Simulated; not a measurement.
**InH₂+ (triplet): correlated methods under varied settings at scale of all distances = 2.367**

Aim: run InH₂+ (triplet) at one geometry under a spread of methods and options, and see what each costs and gives.

The runs use an electronic-structure code, Gaussian basis; the settings change from run to run.

12 further runs of the same task are left out: 9 that didn't finish, 3 set aside as unsound or not needed.

### Step 1. The geometry

The geometry derives from a PBE0/def2-TZVP stationary point (not a proven minimum). All distances are scaled together. No spin-orbit coupling is included. Elements past krypton take def2 core potentials.

3 atoms, charge 1, spin multiplicity 3.

Atoms are counted from 1 here; the program's logs count them from 0.

No contacts short enough for the rule that draws bonds.

### Step 2. HF/def2-mTZVP

in.yaml reads:

```yaml
crystal:
  periodic: [false, false, false]
  atoms:
    - {symbol: In, position_ang: [0.000000, 0.000000, -0.065338]}
    - {symbol: H, position_ang: [0.000000, 2.706175, 3.721431]}
    - {symbol: H, position_ang: [0.000000, -2.706175, 3.721431]}
basis:
  gaussian: {orbitals: def2-mTZVP}
total_charge: 1
magnetization: {spin_polarized: false, initial_magnetization: 2}
hamiltonian: {xc: hf}
output: {forces: true, orbitals: {seedname: orbitals}}
```

On the command line:

```sh
$ dft run in.yaml --threads 1 --pin off --events-out ev --progress --plain --max-ram 2393MiB
```

Log:

```text
Functional definition: HF
  name "HF"
  cite "Fock, Z. Phys. 61, 126 (1930) doi:10.1007/BF01340294"
  parent pbe
  exchange = exact_x
  correlation = 0
509 factors; integrals over basis functions are off by at most 1.4e-4 eV
mean field evaluation 1: about -5170.1092 eV, gradient 6.4e0 eV
mean field evaluation 2: about -5170.1109 eV, gradient 6.4e0 eV
mean field evaluation 4: about -5170.5982 eV, gradient 1.4e0 eV
mean field evaluation 8: about -5170.6537 eV, gradient 6.7e-2 eV
mean field -5170.65380234 eV, -190.0180224410 hartree, gradient 1.2e-5 eV, S^2 2.000000; 0 other end points of the search recorded, 0 dependent functions left out
the calculation of the forces begins
reference -5170.65380234 eV, -190.0180224410 hartree; 12, 10 occupied and 30, 32 virtual orbitals, 509 factors
Total energy: -5170.65380234 eV, -190.0180224410 hartree
Atom 0 at     0.000000     0.000000    -0.065338 Å, force     0.000000    -0.000000     0.003880 eV/Å
Atom 1 at     0.000000     2.706175     3.721431 Å, force    -0.000000    -0.001360    -0.001940 eV/Å
Atom 2 at     0.000000    -2.706175     3.721431 Å, force     0.000000     0.001360    -0.001940 eV/Å
Dipole moment:     0.000000    -0.000000    -0.138571 e Å
```

Wall time 2.7 s (1 thread of Intel Xeon at 2.50GHz, shared host).

### Step 3. CCSDT on UHF/def2-SVP

in.yaml reads:

```yaml
crystal:
  periodic: [false, false, false]
  atoms:
    - {symbol: In, position_ang: [0.000000, 0.000000, -0.065338]}
    - {symbol: H, position_ang: [0.000000, 2.706175, 3.721431]}
    - {symbol: H, position_ang: [0.000000, -2.706175, 3.721431]}
basis:
  gaussian: {orbitals: def2-SVP, fitting: {mean_field: def2-universal-jkfit}}
total_charge: 1
magnetization: {spin_polarized: true, initial_magnetization: 2}
correlation: {method: ccsdt, electrons: outside_noble_gas}
scf: {lower_state_search: light}
```

Launched as before.

Log:

```text
Functional definition: HF
  name "HF"
  cite "Fock, Z. Phys. 61, 126 (1930) doi:10.1007/BF01340294"
  parent pbe
  exchange = exact_x
  correlation = 0
254 factors; integrals over basis functions are off by at most 6.8e-1 eV
mean field evaluation 1: about -5170.2950 eV, gradient 4.2e0 eV
mean field evaluation 2: about -5170.5155 eV, gradient 1.5e0 eV
mean field evaluation 4: about -5170.5475 eV, gradient 6.0e-4 eV
mean field evaluation 8: about -5170.5470 eV, gradient 1.8e-1 eV
mean field -5170.54751539 eV, -190.0141164674 hartree, gradient 2.0e-6 eV, S^2 2.000001; 0 other end points of the search recorded, 0 dependent functions left out
9 core orbitals not correlated: weight in the atoms' cores, before any rotation towards them, 1.000 or more for the frozen orbitals, at most 0.000 for the correlated occupied ones
reference -5170.54751539 eV, -190.0141164674 hartree; 3, 1 occupied and 24, 26 virtual orbitals, 254 factors
second order -0.56541131 eV of doubles, -0.00000000 eV of singles
cycle   1  -0.74367986 eV  change   -1.8e-1 eV  update   4.9e-2
cycle   2  -0.84663839 eV  change   -1.0e-1 eV  update   2.0e-2
cycle   3  -0.84970799 eV  change   -3.1e-3 eV  update   2.2e-3
cycle   4  -0.85035243 eV  change   -6.4e-4 eV  update   1.5e-4
cycle   5  -0.85009809 eV  change    2.5e-4 eV  update   4.1e-5
cycle   6  -0.85019478 eV  change   -9.7e-5 eV  update   1.6e-5
cycle   7  -0.85016779 eV  change    2.7e-5 eV  update   1.1e-5
cycle   8  -0.85013637 eV  change    3.1e-5 eV  update   4.7e-6
cycle   9  -0.85015855 eV  change   -2.2e-5 eV  update   4.0e-6
cycle  10  -0.85015608 eV  change    2.5e-6 eV  update   8.4e-7
cycle  11  -0.85015627 eV  change   -2.0e-7 eV  update   1.1e-7
Total energy: -5171.39767166 eV, -190.0453591342 hartree
```

Run time: 4 s. Hardware: 1 thread of Intel Xeon at 2.50GHz, shared host.

From the report: ⟨S²⟩ of the determinant 2.000 (pure triplet: 2.00); correlation -0.8502 eV; T1 0.002; largest double amplitude 0.10.

### Step 4. MRCISD+Q(4,5)/def2-SVP

in.yaml reads:

```yaml
crystal:
  periodic: [false, false, false]
  atoms:
    - {symbol: In, position_ang: [0.000000, 0.000000, -0.065338]}
    - {symbol: H, position_ang: [0.000000, 2.706175, 3.721431]}
    - {symbol: H, position_ang: [0.000000, -2.706175, 3.721431]}
basis:
  gaussian: {orbitals: def2-SVP}
total_charge: 1
magnetization: {spin_polarized: false, initial_magnetization: 2}
correlation: {method: fic_mrcisd_q, electrons: outside_noble_gas, active_space: {window: {electrons: 4, orbitals: 5}}}
accuracy: high
```

Launched as before.

Log:

```text
Functional definition: HF
  name "HF"
  cite "Fock, Z. Phys. 61, 126 (1930) doi:10.1007/BF01340294"
  parent pbe
  exchange = exact_x
  correlation = 0
737 factors; integrals over basis functions are off by at most 3.5e-9 eV
mean field evaluation 1: about -5170.0999 eV, gradient 5.9e0 eV
mean field evaluation 2: about -5170.1017 eV, gradient 5.9e0 eV
mean field evaluation 4: about -5170.4637 eV, gradient 1.7e0 eV
mean field evaluation 8: about -5170.5476 eV, gradient 7.8e-5 eV
mean field -5170.54759941 eV, -190.0141195552 hartree, gradient 9.9e-9 eV, S^2 2.000000; 0 other end points of the search recorded, 0 dependent functions left out
reference -5170.54759941 eV, -190.0141195552 hartree; 12, 10 occupied and 24, 26 virtual orbitals, 737 factors
state -5171.12776529 eV, -190.0354402581 hartree
contracted CI cycle   1: correlation 0.00000000 eV, 0.0000000000 hartree, residual 2.38e0 eV
contracted CI cycle   2: correlation -0.24512577 eV, -0.0090082060 hartree, residual 8.66e-1 eV
contracted CI cycle   3: correlation -0.26486444 eV, -0.0097335887 hartree, residual 4.49e-1 eV
contracted CI cycle   4: correlation -0.26569407 eV, -0.0097640769 hartree, residual 9.01e-2 eV
contracted CI cycle   5: correlation -0.26574219 eV, -0.0097658454 hartree, residual 9.83e-3 eV
contracted CI cycle   6: correlation -0.26574407 eV, -0.0097659144 hartree, residual 4.62e-3 eV
contracted CI cycle   7: correlation -0.26574419 eV, -0.0097659188 hartree, residual 4.99e-4 eV
contracted CI cycle   8: correlation -0.26574419 eV, -0.0097659189 hartree, residual 1.68e-4 eV
contracted CI cycle   9: correlation -0.26574419 eV, -0.0097659189 hartree, residual 2.45e-5 eV
state -5171.12776529 eV, -190.0354402581 hartree; corrected -5171.39769029 eV, -190.0453598191 hartree
Total energy: -5171.39769029 eV, -190.0453598191 hartree
```

Wall time 11 s (1 thread of Intel Xeon at 2.50GHz, shared host).

From the report: 24 determinants; active occupations 1.93, 1.00, 1.00, 0.04, 0.04.

### Step 5. MP2 on UHF/def2-SVPD

in.yaml reads:

```yaml
crystal:
  periodic: [false, false, false]
  atoms:
    - {symbol: In, position_ang: [0.000000, 0.000000, -0.065338]}
    - {symbol: H, position_ang: [0.000000, 2.706175, 3.721431]}
    - {symbol: H, position_ang: [0.000000, -2.706175, 3.721431]}
basis:
  gaussian: {orbitals: def2-SVPD}
total_charge: 1
magnetization: {spin_polarized: true, initial_magnetization: 2}
correlation: {method: mp2, electrons: outside_noble_gas}
```

Launched as before.

Log:

```text
Functional definition: HF
  name "HF"
  cite "Fock, Z. Phys. 61, 126 (1930) doi:10.1007/BF01340294"
  parent pbe
  exchange = exact_x
  correlation = 0
584 factors; integrals over basis functions are off by at most 2.6e-4 eV
mean field evaluation 1: about -5170.3060 eV, gradient 4.3e0 eV
mean field evaluation 2: about -5170.3068 eV, gradient 4.3e0 eV
mean field evaluation 4: about -5170.5696 eV, gradient 2.0e-1 eV
mean field evaluation 8: about -5170.5705 eV, gradient 7.0e-7 eV
mean field -5170.57053404 eV, -190.0149623875 hartree, gradient 1.6e-6 eV, S^2 2.000002; 0 other end points of the search recorded, 0 dependent functions left out
9 core orbitals not correlated: weight in the atoms' cores, before any rotation towards them, 1.000 or more for the frozen orbitals, at most 0.000 for the correlated occupied ones
reference -5170.57053404 eV, -190.0149623875 hartree; 3, 1 occupied and 36, 38 virtual orbitals, 584 factors
second order -0.57224881 eV of doubles, -0.00000000 eV of singles
Total energy: -5171.14278285 eV, -190.0359921433 hartree
```

It took 3.7 s on 1 thread of Intel Xeon at 2.50GHz, shared host.

From the report: ⟨S²⟩ of the determinant 2.000 (pure triplet: 2.00).

### Step 6. BCCD on ROHF/def2-TZVP

in.yaml reads:

```yaml
crystal:
  periodic: [false, false, false]
  atoms:
    - {symbol: In, position_ang: [0.000000, 0.000000, -0.065338]}
    - {symbol: H, position_ang: [0.000000, 2.706175, 3.721431]}
    - {symbol: H, position_ang: [0.000000, -2.706175, 3.721431]}
basis:
  gaussian: {orbitals: def2-TZVP}
total_charge: 1
magnetization: {spin_polarized: false, initial_magnetization: 2}
correlation: {method: bccd, electrons: outside_noble_gas}
accuracy: high
scf: {lower_state_search: off}
```

Same command.

Log:

```text
Functional definition: HF
  name "HF"
  cite "Fock, Z. Phys. 61, 126 (1930) doi:10.1007/BF01340294"
  parent pbe
  exchange = exact_x
  correlation = 0
these checks for a lower state are left out or cut short: stability, starts, cluster_reference, orbital_swaps, neighbouring_geometries, increment
1015 factors; integrals over basis functions are off by at most 5.3e-8 eV
mean field evaluation 1: about -5170.1103 eV, gradient 6.6e0 eV
mean field evaluation 2: about -5170.1117 eV, gradient 6.6e0 eV
mean field evaluation 4: about -5170.6203 eV, gradient 1.3e0 eV
mean field evaluation 8: about -5170.6562 eV, gradient 1.2e-4 eV
mean field -5170.65623956 eV, -190.0181120073 hartree, gradient 1.4e-8 eV, S^2 2.000000; 0 other end points of the search recorded, 0 dependent functions left out
9 core orbitals not correlated: weight in the atoms' cores, before any rotation towards them, 1.000 or more for the frozen orbitals, at most 0.000 for the correlated occupied ones
reference -5170.65623956 eV, -190.0181120073 hartree; 3, 1 occupied and 50, 52 virtual orbitals, 1015 factors
second order -0.63825717 eV of doubles, -0.00000754 eV of singles
cycle   1  -0.79309743 eV  change   -1.5e-1 eV  update   4.6e-2
cycle   2  -0.89332230 eV  change   -1.0e-1 eV  update   2.0e-2
cycle   3  -0.89506244 eV  change   -1.7e-3 eV  update   1.4e-3
cycle   4  -0.89526525 eV  change   -2.0e-4 eV  update   2.1e-4
cycle   5  -0.89516081 eV  change    1.0e-4 eV  update   3.1e-5
cycle   6  -0.89518723 eV  change   -2.6e-5 eV  update   1.2e-5
cycle   7  -0.89518047 eV  change    6.8e-6 eV  update   7.7e-6
cycle   8  -0.89517665 eV  change    3.8e-6 eV  update   4.5e-6
cycle   9  -0.89518123 eV  change   -4.6e-6 eV  update   1.2e-6
cycle  10  -0.89518082 eV  change    4.0e-7 eV  update   4.6e-7
cycle  11  -0.89518097 eV  change   -1.5e-7 eV  update   2.0e-7
cycle  12  -0.89518102 eV  change   -5.0e-8 eV  update   4.9e-8
cycle  13  -0.89518095 eV  change    6.5e-8 eV  update   2.3e-8
cycle  14  -0.89518098 eV  change   -3.2e-8 eV  update   1.3e-8
cycle  15  -0.89518093 eV  change    5.4e-8 eV  update   4.3e-8
cycle  16  -0.89518091 eV  change    2.3e-8 eV  update   1.6e-8
cycle  17  -0.89518090 eV  change    8.9e-9 eV  update   3.5e-9
cycle  18  -0.89518090 eV  change    1.4e-9 eV  update  9.9e-10
cycle  19  -0.89518090 eV  change  -1.6e-10 eV  update  4.6e-10
Total energy: -5171.55142046 eV, -190.0510092984 hartree
Checks for a lower state left out: stability, starts, cluster_reference, orbital_swaps, neighbouring_geometries, increment
```

Run time: 13 s. Hardware: 1 thread of Intel Xeon at 2.50GHz, shared host; peak memory 0.32 GiB.

From the report: correlation -0.8952 eV; largest double amplitude 0.09.

### Step 7. FCI/def2-SVPD

Changes to in.yaml since step 6:

```diff
@@ -7,7 +7,6 @@
 basis:
-  gaussian: {orbitals: def2-TZVP}
+  gaussian: {orbitals: def2-SVPD}
 total_charge: 1
 magnetization: {spin_polarized: false, initial_magnetization: 2}
-correlation: {method: bccd, electrons: outside_noble_gas}
+correlation: {method: fci, electrons: outside_noble_gas}
 accuracy: high
-scf: {lower_state_search: off}
```

Same command.

Log:

```text
Functional definition: HF
  name "HF"
  cite "Fock, Z. Phys. 61, 126 (1930) doi:10.1007/BF01340294"
  parent pbe
  exchange = exact_x
  correlation = 0
1051 factors; integrals over basis functions are off by at most 4.1e-9 eV
mean field evaluation 1: about -5170.0990 eV, gradient 6.0e0 eV
mean field evaluation 2: about -5170.1002 eV, gradient 6.0e0 eV
mean field evaluation 4: about -5170.5154 eV, gradient 1.4e0 eV
mean field evaluation 8: about -5170.5705 eV, gradient 9.9e-5 eV
mean field -5170.57052274 eV, -190.0149619720 hartree, gradient 9.3e-9 eV, S^2 2.000000; 0 other end points of the search recorded, 0 dependent functions left out
mean field evaluation 16: about -5170.3068 eV, gradient 4.3e0 eV
9 core orbitals not correlated: weight in the atoms' cores, before any rotation towards them, 1.000 or more for the frozen orbitals, at most 0.000 for the correlated occupied ones
reference -5170.57052274 eV, -190.0149619720 hartree; 3, 1 occupied and 36, 38 virtual orbitals, 1051 factors
state -5171.42890111 eV, -190.0465067955 hartree
Total energy: -5171.42890111 eV, -190.0465067955 hartree
```

Run time: 9.1 s. Hardware: 1 thread of Intel Xeon at 2.50GHz, shared host.

From the report: 141,010 determinants, symmetry B2.

### Step 8. CCSD on ROHF/def2-SVPD

Changes to in.yaml since step 7:

```diff
@@ -10,3 +10,4 @@
 magnetization: {spin_polarized: false, initial_magnetization: 2}
-correlation: {method: fci, electrons: outside_noble_gas}
-accuracy: high
+correlation: {method: ccsd, electrons: all, diis_vectors: 1}
+scf: {lower_state_search: off}
+output: {forces: true}
```

Launched as before.

Log:

```text
Functional definition: HF
  name "HF"
  cite "Fock, Z. Phys. 61, 126 (1930) doi:10.1007/BF01340294"
  parent pbe
  exchange = exact_x
  correlation = 0
these checks for a lower state are left out or cut short: starts, cluster_reference, orbital_swaps, neighbouring_geometries, increment
584 factors; integrals over basis functions are off by at most 2.6e-4 eV
mean field evaluation 1: about -5170.1001 eV, gradient 6.0e0 eV
mean field evaluation 2: about -5170.1005 eV, gradient 6.0e0 eV
mean field evaluation 4: about -5170.5145 eV, gradient 1.4e0 eV
mean field evaluation 8: about -5170.5704 eV, gradient 9.4e-2 eV
mean field -5170.57052232 eV, -190.0149619565 hartree, gradient 2.1e-6 eV, S^2 2.000000; 0 other end points of the search recorded, 0 dependent functions left out
reference -5170.57052232 eV, -190.0149619565 hartree; 12, 10 occupied and 36, 38 virtual orbitals, 584 factors
second order -1.64414816 eV of doubles, -0.00000969 eV of singles
cycle   1  -1.83770447 eV  change   -1.9e-1 eV  update   5.7e-2
cycle   2  -1.97446843 eV  change   -1.4e-1 eV  update   2.1e-2
cycle   3  -1.98393399 eV  change   -9.5e-3 eV  update   4.7e-3
cycle   4  -1.98684706 eV  change   -2.9e-3 eV  update   8.5e-4
cycle   5  -1.98647395 eV  change    3.7e-4 eV  update   2.4e-4
cycle   6  -1.98680766 eV  change   -3.3e-4 eV  update   9.5e-5
cycle   7  -1.98682975 eV  change   -2.2e-5 eV  update   3.1e-5
cycle   8  -1.98686901 eV  change   -3.9e-5 eV  update   1.1e-5
cycle   9  -1.98686862 eV  change    3.9e-7 eV  update   6.5e-6
cycle  10  -1.98687446 eV  change   -5.8e-6 eV  update   4.9e-6
the calculation of the forces begins
mean field evaluation 16: about -5170.5705 eV, gradient 2.1e-6 eV
Total energy: -5172.55739678 eV, -190.0879782463 hartree
Atom 0 at     0.000000     0.000000    -0.065338 Å, force    -0.000000    -0.000000     0.023464 eV/Å
Atom 1 at     0.000000     2.706175     3.721431 Å, force     0.000000    -0.008699    -0.011732 eV/Å
Atom 2 at     0.000000    -2.706175     3.721431 Å, force     0.000000     0.008699    -0.011732 eV/Å
Dipole moment:    -0.000000    -0.000000    -0.091321 e Å
Checks for a lower state left out: starts, cluster_reference, orbital_swaps, neighbouring_geometries, increment
```

It took 22 s on 1 thread of Intel Xeon at 2.50GHz, shared host.

From the report: correlation -1.9869 eV; T1 0.005; largest double amplitude 0.09.

### Step 9. CASSCF(2,4)/def2-SVP

in.yaml reads:

```yaml
crystal:
  periodic: [false, false, false]
  atoms:
    - {symbol: In, position_ang: [0.000000, 0.000000, -0.065338]}
    - {symbol: H, position_ang: [0.000000, 2.706175, 3.721431]}
    - {symbol: H, position_ang: [0.000000, -2.706175, 3.721431]}
basis:
  gaussian: {orbitals: def2-SVP}
total_charge: 1
magnetization: {spin_polarized: false, initial_magnetization: 2}
correlation: {active_space: {window: {electrons: 2, orbitals: 4}, states: [{multiplicity: 3, weights: [0.5, 1]}], root: 1}}
accuracy: high
output: {forces: true}
```

Same command.

Log:

```text
Functional definition: HF
  name "HF"
  cite "Fock, Z. Phys. 61, 126 (1930) doi:10.1007/BF01340294"
  parent pbe
  exchange = exact_x
  correlation = 0
737 factors; integrals over basis functions are off by at most 3.5e-9 eV
mean field evaluation 1: about -5170.0999 eV, gradient 5.9e0 eV
mean field evaluation 2: about -5170.1017 eV, gradient 5.9e0 eV
mean field evaluation 4: about -5170.4637 eV, gradient 1.7e0 eV
mean field evaluation 8: about -5170.5476 eV, gradient 7.8e-5 eV
mean field -5170.54759941 eV, -190.0141195552 hartree, gradient 9.9e-9 eV, S^2 2.000000; 0 other end points of the search recorded, 0 dependent functions left out
reference -5170.54759941 eV, -190.0141195552 hartree; 12, 10 occupied and 24, 26 virtual orbitals, 737 factors
state -5170.38693428 eV, -190.0082152206 hartree
state -5162.41369001 eV, -189.7152038983 hartree
the calculation of the forces begins
WARN: the results are in doubt because the forces break the atoms' symmetry
Total energy: -5162.41369001 eV, -189.7152038983 hartree
Atom 0 at     0.000000     0.000000    -0.065338 Å, force    -0.000000     0.142531     0.200137 eV/Å
Atom 1 at     0.000000     2.706175     3.721431 Å, force     0.000000    -0.138527    -0.199791 eV/Å
Atom 2 at     0.000000    -2.706175     3.721431 Å, force    -0.000000    -0.004004    -0.000346 eV/Å
Dipole moment:     0.000000     2.299247     3.082725 e Å
In doubt: the forces break the atoms' symmetry
```

Run time: 13 s. Hardware: 1 thread of Intel Xeon at 2.50GHz, shared host.

From the report: 16 determinants; active occupations (of the averaged states) 1.00, 0.67, 0.33, 0.00. Mind the lines of doubt at the end of the log.

### Step 10. MRCISD+Q(relaxed)(4,8)/def2-SVP

Changes to in.yaml since step 9:

```diff
@@ -10,4 +10,2 @@
 magnetization: {spin_polarized: false, initial_magnetization: 2}
-correlation: {active_space: {window: {electrons: 2, orbitals: 4}, states: [{multiplicity: 3, weights: [0.5, 1]}], root: 1}}
-accuracy: high
-output: {forces: true}
+correlation: {method: fic_mrcisd_q_relaxed, electrons: outside_noble_gas, active_space: {window: {electrons: 4, orbitals: 8}}}
```

The command is unchanged.

Log:

```text
Functional definition: HF
  name "HF"
  cite "Fock, Z. Phys. 61, 126 (1930) doi:10.1007/BF01340294"
  parent pbe
  exchange = exact_x
  correlation = 0
441 factors; integrals over basis functions are off by at most 4.5e-4 eV
mean field evaluation 1: about -5170.1016 eV, gradient 5.9e0 eV
mean field evaluation 2: about -5170.1022 eV, gradient 5.9e0 eV
mean field evaluation 4: about -5170.4635 eV, gradient 1.7e0 eV
mean field evaluation 8: about -5170.5475 eV, gradient 7.5e-2 eV
mean field -5170.54759223 eV, -190.0141192913 hartree, gradient 7.4e-7 eV, S^2 2.000000; 0 other end points of the search recorded, 0 dependent functions left out
reference -5170.54759223 eV, -190.0141192913 hartree; 12, 10 occupied and 24, 26 virtual orbitals, 441 factors
state -5171.38290750 eV, -190.0448165613 hartree
contracted CI cycle   1: correlation 0.00000000 eV, 0.0000000000 hartree, residual 8.36e-1 eV
contracted CI cycle   2: correlation -0.01447065 eV, -0.0005317864 hartree, residual 2.51e-1 eV
contracted CI cycle   3: correlation -0.01493880 eV, -0.0005489907 hartree, residual 5.77e-2 eV
contracted CI cycle   4: correlation -0.01497934 eV, -0.0005504804 hartree, residual 1.92e-2 eV
contracted CI cycle   5: correlation -0.01498337 eV, -0.0005506287 hartree, residual 4.68e-3 eV
contracted CI cycle   6: correlation -0.01498360 eV, -0.0005506372 hartree, residual 9.58e-4 eV
state -5171.38290750 eV, -190.0448165613 hartree; corrected -5171.39789737 eV, -190.0453674291 hartree
Total energy: -5171.39789737 eV, -190.0453674291 hartree
```

It took 29 s on 1 thread of Intel Xeon at 2.50GHz, shared host.

From the report: 490 determinants; active occupations 1.91, 1.00, 1.00, 0.03, 0.03, 0.03, 0.00, 0.00.

### Step 11. All runs side by side

 † marks a result that the program doubts.

```tsv
level	correlated	functions	energy (eV)	time
HF/def2-mTZVP		42	-5170.6538	2.7 s
CCSDT on UHF/def2-SVP	outside noble gas	36	-5171.3977	4 s
MRCISD+Q(4,5)/def2-SVP	outside noble gas	36	-5171.3977	11 s
MP2 on UHF/def2-SVPD	outside noble gas	48	-5171.1428	3.7 s
BCCD on ROHF/def2-TZVP	outside noble gas	62	-5171.5514	13 s
FCI/def2-SVPD	outside noble gas	48	-5171.4289	9.1 s
CCSD on ROHF/def2-SVPD	all	48	-5172.5574	22 s
CASSCF(2,4)/def2-SVP (excited root 1 of an average) †		36	-5162.4137	13 s
MRCISD+Q(relaxed)(4,8)/def2-SVP	outside noble gas	36	-5171.3979	29 s
```

### Step 12. Summary of results

```
quantity                                  value
    runs                                      9
quickest                   HF/def2-mTZVP, 2.7 s
 slowest  MRCISD+Q(relaxed)(4,8)/def2-SVP, 29 s
```

In words: Total energies in different bases, with other cores or another treatment of relativity can't be set against each other. MRCISD+Q(relaxed)(4,8)/def2-SVP took 10 times as long as HF/def2-mTZVP; the jobs differ in more than the method.
